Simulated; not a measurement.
# C3H7Al: a spread of methods and bases, part 2 of 2

Gaussian basis; the settings change from run to run. Earlier steps stand in the parts before.

**7. B97M-V/def2-TZVP**

Contents of in.yaml:

```yaml
crystal:
  periodic: [false, false, false]
  atoms:
    - {symbol: C, position_ang: [-0.804031, 1.212509, 0.035518]}
    - {symbol: C, position_ang: [-0.024966, 0.044499, -0.518584]}
    - {symbol: C, position_ang: [1.170620, -0.506922, 0.358554]}
    - {symbol: Al, position_ang: [-0.129605, -1.822049, -0.104420]}
    - {symbol: H, position_ang: [-1.688157, 1.428743, -0.570216]}
    - {symbol: H, position_ang: [-1.152753, 1.022116, 1.055394]}
    - {symbol: H, position_ang: [-0.192311, 2.123221, 0.071924]}
    - {symbol: H, position_ang: [0.312356, 0.238704, -1.540452]}
    - {symbol: H, position_ang: [1.150036, -0.130173, 1.383493]}
    - {symbol: H, position_ang: [2.169586, -0.394767, -0.058941]}
    - {symbol: H, position_ang: [-0.745476, -3.272983, -0.091467]}
basis:
  gaussian: {orbitals: def2-TZVP}
hamiltonian: {xc: {name: B97M-V}}
output: {forces: true}
```

Run with:

```
dft run in.yaml --threads 2 --pin off --events-out ev --progress --plain --max-ram 4352MiB
```

What it wrote, cut to the lines that bear on the results:

```text
Functional definition: B97M-V
  name "B97M-V"
  cite "Mardirossian & Head-Gordon, J. Chem. Phys. 142, 074111 (2015) doi:10.1063/1.4907719"
  cite "Becke, J. Chem. Phys. 107, 8554 (1997) doi:10.1063/1.475007"
  cite "Vydrov & Van Voorhis, J. Chem. Phys. 133, 244103 (2010) doi:10.1063/1.3521275"
  # Of w^i u^j: cxij and so on, Table III.
[...]
  gx(w, u) = cx00 + cx01*u + cx02*u^2 + (cx10 + cx11*u)*w
  gss(w, u) = css00 + css02*u^2 + css10*w + (css32*w^3 + css42*w^4)*u^2
  gos(w, u) = cos00 + cos01*u + cos03*u^3 + cos10*w + cos32*w^3*u^2
[...]
      + integral(e_c_pw_mod_opposite_spin*gos(b97_w_opposite, b97_u_opposite)) + vv10(b, c)
1107 factors; their error is unknown
[...]
mean field -9820.11747526 eV, -360.8826609012 hartree, gradient 5.0e-5 eV, S^2 0.000000; 0 other end points of the search recorded, 0 dependent functions left out
[...]
Atom 1 at    -0.024966     0.044499    -0.518584 Å, force    -0.124097    -0.031807    -0.082907 eV/Å
Atom 2 at     1.170620    -0.506922     0.358554 Å, force     0.073864    -0.106144     0.046286 eV/Å
Atom 3 at    -0.129605    -1.822049    -0.104420 Å, force     0.055288     0.109552     0.008104 eV/Å
Atom 4 at    -1.688157     1.428743    -0.570216 Å, force     0.132040    -0.016095     0.103153 eV/Å
Atom 5 at    -1.152753     1.022116     1.055394 Å, force     0.055764     0.028982    -0.148114 eV/Å
Atom 6 at    -0.192311     2.123221     0.071924 Å, force    -0.090200    -0.100490     0.008633 eV/Å
Atom 7 at     0.312356     0.238704    -1.540452 Å, force    -0.022311     0.004198     0.131158 eV/Å
Atom 8 at     1.150036    -0.130173     1.383493 Å, force     0.006839    -0.014599    -0.134739 eV/Å
Atom 9 at     2.169586    -0.394767    -0.058941 Å, force    -0.124484     0.029263     0.077037 eV/Å
Atom 10 at    -0.745476    -3.272983    -0.091467 Å, force     0.033293     0.066727     0.003183 eV/Å
Dipole moment:    -0.058457    -0.119469    -0.041734 e Å
```

It took 14 s on 2 threads of Arm Neoverse V1, shared host.

Largest force 0.168 eV/Å, dipole 0.67 D.

**8. BHLYP/def2-TZVPD**

Options: a point charge of 1.00 e beside it, the search for lower states set to full.

Changes to in.yaml since step 7:

```diff
@@ -15,4 +15,5 @@
 basis:
-  gaussian: {orbitals: def2-TZVP}
-hamiltonian: {xc: {name: B97M-V}}
+  gaussian: {orbitals: def2-TZVPD, point_charges: [{charge: 1.00, position_ang: [6.052, 0.363, 0.430]}]}
+hamiltonian: {xc: {name: BHLYP}}
+scf: {lower_state_search: full}
 output: {forces: true}
```

Launched as before.

What it wrote, cut to the lines that bear on the results:

```text
Functional definition: BHLYP
  name "BHLYP"
  cite "Becke, J. Chem. Phys. 98, 1372 (1993) doi:10.1063/1.464304"
  cite "Becke, Phys. Rev. A 38, 3098 (1988) doi:10.1103/PhysRevA.38.3098"
  cite "Lee, Yang & Parr, Phys. Rev. B 37, 785 (1988) doi:10.1103/PhysRevB.37.785"
[...]
1354 factors; their error is unknown
[...]
mean field -9819.53828814 eV, -360.8613761671 hartree, gradient 3.3e-5 eV, S^2 0.000000; 0 other end points of the search recorded, 0 dependent functions left out
[...]
reference -9819.53849162 eV, -360.8613836447 hartree; 19, 19 occupied and 198, 198 virtual orbitals, 1354 factors
Total energy: -9819.53849162 eV, -360.8613836447 hartree
Atom 0 at    -0.804031     1.212509     0.035518 Å, force    -0.113384     0.211100     0.111397 eV/Å
Atom 1 at    -0.024966     0.044499    -0.518584 Å, force     0.057236    -0.145542    -0.221207 eV/Å
Atom 2 at     1.170620    -0.506922     0.358554 Å, force     0.264544     0.069533     0.243560 eV/Å
Atom 3 at    -0.129605    -1.822049    -0.104420 Å, force    -0.269738    -0.059575    -0.063781 eV/Å
Atom 4 at    -1.688157     1.428743    -0.570216 Å, force     0.263770    -0.066206     0.166710 eV/Å
Atom 5 at    -1.152753     1.022116     1.055394 Å, force     0.084319     0.053796    -0.274603 eV/Å
Atom 6 at    -0.192311     2.123221     0.071924 Å, force    -0.174642    -0.213523    -0.014462 eV/Å
Atom 7 at     0.312356     0.238704    -1.540452 Å, force    -0.093379    -0.050580     0.275401 eV/Å
Atom 8 at     1.150036    -0.130173     1.383493 Å, force     0.009500    -0.084901    -0.247729 eV/Å
Atom 9 at     2.169586    -0.394767    -0.058941 Å, force    -0.104572     0.034463     0.010414 eV/Å
Atom 10 at    -0.745476    -3.272983    -0.091467 Å, force     0.165920     0.255976     0.004811 eV/Å
Dipole moment:    -0.368731    -0.261240    -0.070683 e Å
```

It took 8 s on 2 threads of Arm Neoverse V1, shared host; peak memory 0.55 GiB.

Largest force 0.366 eV/Å, dipole 2.20 D.

**9. B2GP-PLYP/x2c-TZVPPall**

Set apart from the defaults: charge +1, multiplicity 2, coordinates scaled by 0.92, relativity set to scalar.

Contents of in.yaml:

```yaml
crystal:
  periodic: [false, false, false]
  atoms:
    - {symbol: C, position_ang: [-0.739708, 1.115508, 0.032676]}
    - {symbol: C, position_ang: [-0.022969, 0.040939, -0.477098]}
    - {symbol: C, position_ang: [1.076971, -0.466369, 0.329870]}
    - {symbol: Al, position_ang: [-0.119237, -1.676285, -0.096066]}
    - {symbol: H, position_ang: [-1.553104, 1.314444, -0.524599]}
    - {symbol: H, position_ang: [-1.060532, 0.940346, 0.970962]}
    - {symbol: H, position_ang: [-0.176926, 1.953364, 0.066170]}
    - {symbol: H, position_ang: [0.287367, 0.219608, -1.417216]}
    - {symbol: H, position_ang: [1.058033, -0.119759, 1.272813]}
    - {symbol: H, position_ang: [1.996019, -0.363186, -0.054226]}
    - {symbol: H, position_ang: [-0.685838, -3.011144, -0.084149]}
basis:
  gaussian: {orbitals: x2c-TZVPPall}
total_charge: 1
magnetization: {spin_polarized: true, initial_magnetization: 1}
hamiltonian: {xc: {name: B2GP-PLYP}, pseudopotentials: {relativity: scalar}}
output: {forces: true}
```

The command is unchanged.

What it wrote, cut to the lines that bear on the results:

```text
Functional definition: B2GP-PLYP
  name "B2GP-PLYP"
  cite "Karton, Tarnopolsky, Lamère, Schatz & Martin, J. Phys. Chem. A 112, 12868 (2008) doi:10.1021/jp801805p"
  cite "Becke, Phys. Rev. A 38, 3098 (1988) doi:10.1103/PhysRevA.38.3098"
  cite "Lee, Yang & Parr, Phys. Rev. B 37, 785 (1988) doi:10.1103/PhysRevB.37.785"
[...]
1321 factors; integrals over basis functions are off by at most 1.1e-3 eV
[...]
mean field -9810.64838520 eV, -360.5346782598 hartree, gradient 5.0e-6 eV, S^2 0.758530; 1 other end points of the search recorded, 0 dependent functions left out
8 core orbitals not correlated: weight in the atoms' cores, before any rotation towards them, 1.000 or more for the frozen orbitals, at most 0.000 for the correlated occupied ones
reference -9810.64850568 eV, -360.5346826875 hartree; 11, 10 occupied and 214, 215 virtual orbitals, 1321 factors
[...]
Atom 1 at    -0.022969     0.040939    -0.477098 Å, force     2.982268     2.639245     0.433084 eV/Å
Atom 2 at     1.076971    -0.466369     0.329870 Å, force     0.016515     2.193725    -0.420116 eV/Å
Atom 3 at    -0.119237    -1.676285    -0.096066 Å, force    -2.214454    -6.409539     0.045521 eV/Å
Atom 4 at    -1.553104     1.314444    -0.524599 Å, force    -2.887067     0.874314    -1.883445 eV/Å
Atom 5 at    -1.060532     0.940346     0.970962 Å, force    -1.170392    -0.353055     3.425927 eV/Å
Atom 6 at    -0.176926     1.953364     0.066170 Å, force     2.132529     2.724811     0.006732 eV/Å
Atom 7 at     0.287367     0.219608    -1.417216 Å, force     0.729235    -0.197057    -3.773422 eV/Å
Atom 8 at     1.058033    -0.119759     1.272813 Å, force    -0.291038     0.755902     3.557846 eV/Å
Atom 9 at     1.996019    -0.363186    -0.054226 Å, force     3.352681    -0.525269    -1.752030 eV/Å
Atom 10 at    -0.685838    -3.011144    -0.084149 Å, force    -0.812146    -1.599036    -0.043781 eV/Å
Dipole moment:     0.038563    -0.276409    -0.070396 e Å
```

Run time: 57 s. Hardware: 2 threads of Arm Neoverse V1, shared host; peak memory 1.1 GiB.

Largest force 6.781 eV/Å, ⟨S²⟩ 0.759.

**10. wB97X-V/6-31++G****

This run has charge -1, multiplicity 2, density fitting with def2-universal-jkfit.

Contents of in.yaml:

```yaml
crystal:
  periodic: [false, false, false]
  atoms:
    - {symbol: C, position_ang: [-0.804031, 1.212509, 0.035518]}
    - {symbol: C, position_ang: [-0.024966, 0.044499, -0.518584]}
    - {symbol: C, position_ang: [1.170620, -0.506922, 0.358554]}
    - {symbol: Al, position_ang: [-0.129605, -1.822049, -0.104420]}
    - {symbol: H, position_ang: [-1.688157, 1.428743, -0.570216]}
    - {symbol: H, position_ang: [-1.152753, 1.022116, 1.055394]}
    - {symbol: H, position_ang: [-0.192311, 2.123221, 0.071924]}
    - {symbol: H, position_ang: [0.312356, 0.238704, -1.540452]}
    - {symbol: H, position_ang: [1.150036, -0.130173, 1.383493]}
    - {symbol: H, position_ang: [2.169586, -0.394767, -0.058941]}
    - {symbol: H, position_ang: [-0.745476, -3.272983, -0.091467]}
basis:
  gaussian: {orbitals: "6-31++G**", fitting: {mean_field: def2-universal-jkfit}}
total_charge: -1
magnetization: {spin_polarized: true, initial_magnetization: 1}
hamiltonian: {xc: {name: wB97X-V}}
output: {forces: true}
```

Same command.

What it wrote, cut to the lines that bear on the results:

```text
Functional definition: wB97X-V
  name "wB97X-V"
  cite "Mardirossian & Head-Gordon, Phys. Chem. Chem. Phys. 16, 9904 (2014) doi:10.1039/C3CP54374A"
  cite "Becke, J. Chem. Phys. 107, 8554 (1997) doi:10.1063/1.475007"
  cite "Vydrov & Van Voorhis, J. Chem. Phys. 133, 244103 (2010) doi:10.1063/1.3521275"
[...]
      + integral(e_c_pw_opposite_spin*poly(b97_u_opposite, cos0, cos1)) + vv10(b, c)
479 factors; integrals over basis functions are off by at most 3.5e-1 eV
479 factors; integrals over basis functions are off by at most 3.0e-5 eV
[...]
mean field -9817.75526401 eV, -360.7958512387 hartree, gradient 2.0e-5 eV, S^2 0.753641; 6 other end points of the search recorded, 0 dependent functions left out
[...]
reference -9817.75526480 eV, -360.7958512678 hartree; 20, 19 occupied and 102, 103 virtual orbitals, 479 factors
Total energy: -9817.75526480 eV, -360.7958512678 hartree
[...]
Atom 1 at    -0.024966     0.044499    -0.518584 Å, force     0.016247     0.097477    -0.255068 eV/Å
Atom 2 at     1.170620    -0.506922     0.358554 Å, force     0.398902     0.383469     0.274320 eV/Å
Atom 3 at    -0.129605    -1.822049    -0.104420 Å, force    -0.628035    -1.208033     0.017834 eV/Å
Atom 4 at    -1.688157     1.428743    -0.570216 Å, force    -0.201067     0.043299    -0.113768 eV/Å
Atom 5 at    -1.152753     1.022116     1.055394 Å, force    -0.057431    -0.113596     0.149866 eV/Å
Atom 6 at    -0.192311     2.123221     0.071924 Å, force     0.144785     0.345407     0.023564 eV/Å
Atom 7 at     0.312356     0.238704    -1.540452 Å, force     0.106127     0.175875    -0.114850 eV/Å
Atom 8 at     1.150036    -0.130173     1.383493 Å, force    -0.002035     0.173244     0.132947 eV/Å
Atom 9 at     2.169586    -0.394767    -0.058941 Å, force     0.236435     0.125052    -0.152890 eV/Å
Atom 10 at    -0.745476    -3.272983    -0.091467 Å, force    -0.068613    -0.177501    -0.034992 eV/Å
Dipole moment:     0.143541     1.050030    -0.053758 e Å
```

Wall time 24 s (2 threads of Arm Neoverse V1, shared host).

Largest force 1.362 eV/Å, ⟨S²⟩ 0.754.

**11. All runs side by side**

| level | charge | multiplicity | geometry | functions | energy (eV) | time |
| --- | --- | --- | --- | --- | --- | --- |
| wB97/aug-pcseg-2 | 1 | 2 | relaxed | 349 | -9813.048 | 99 s |
| CAM-B3LYP/STO-3G | 0 | 1 | scaled | 31 | -9698.672 | 0.65 s |
| wB97/aug-cc-pVTZ | -1 | 2 | relaxed, point charge | 349 | -9822.066 | 3.5 min |
| BHLYP/cc-pVDZ | 0 | 1 | relaxed | 95 | -9817.926 | 3.1 s |
| r2SCANh/cc-pVTZ-DK | 0 | 1 | relaxed | 222 | -9831.781 | 9.5 s |
| B97M-V/def2-TZVP | 0 | 1 | relaxed | 172 | -9820.118 | 14 s |
| BHLYP/def2-TZVPD | 0 | 1 | relaxed, point charge | 217 | -9819.538 | 8 s |
| B2GP-PLYP/x2c-TZVPPall | 1 | 2 | scaled | 233 | -9816.937 | 57 s |
| wB97X-V/6-31++G** | -1 | 2 | relaxed | 122 | -9817.755 | 24 s |

**12. What came out**

This closing draws on all 2 parts.

| quantity | value |
| --- | --- |
| runs | 9 |
| quickest | CAM-B3LYP/STO-3G, 0.65 s |
| slowest | wB97/aug-cc-pVTZ, 3.5 min |
| spread of total energies, same state and geometry | 13.9 eV |
| dipole, same state and geometry | 0.67 to 0.72 D |

What this shows: Run time spans a factor of 325, from CAM-B3LYP/STO-3G to wB97/aug-cc-pVTZ. The jobs differ in tasks and options as well as level. Some of these runs are scalar-relativistic and others not, which shifts the totals of all-electron atoms past neon by eV; core potentials, where a basis has them, take the core out of the total altogether. At the PBE0-D4/def2-TZVP geometry and in the same state, runs without warnings or point charges leave forces up to 0.17 eV/Å (r2SCANh/cc-pVTZ-DK).
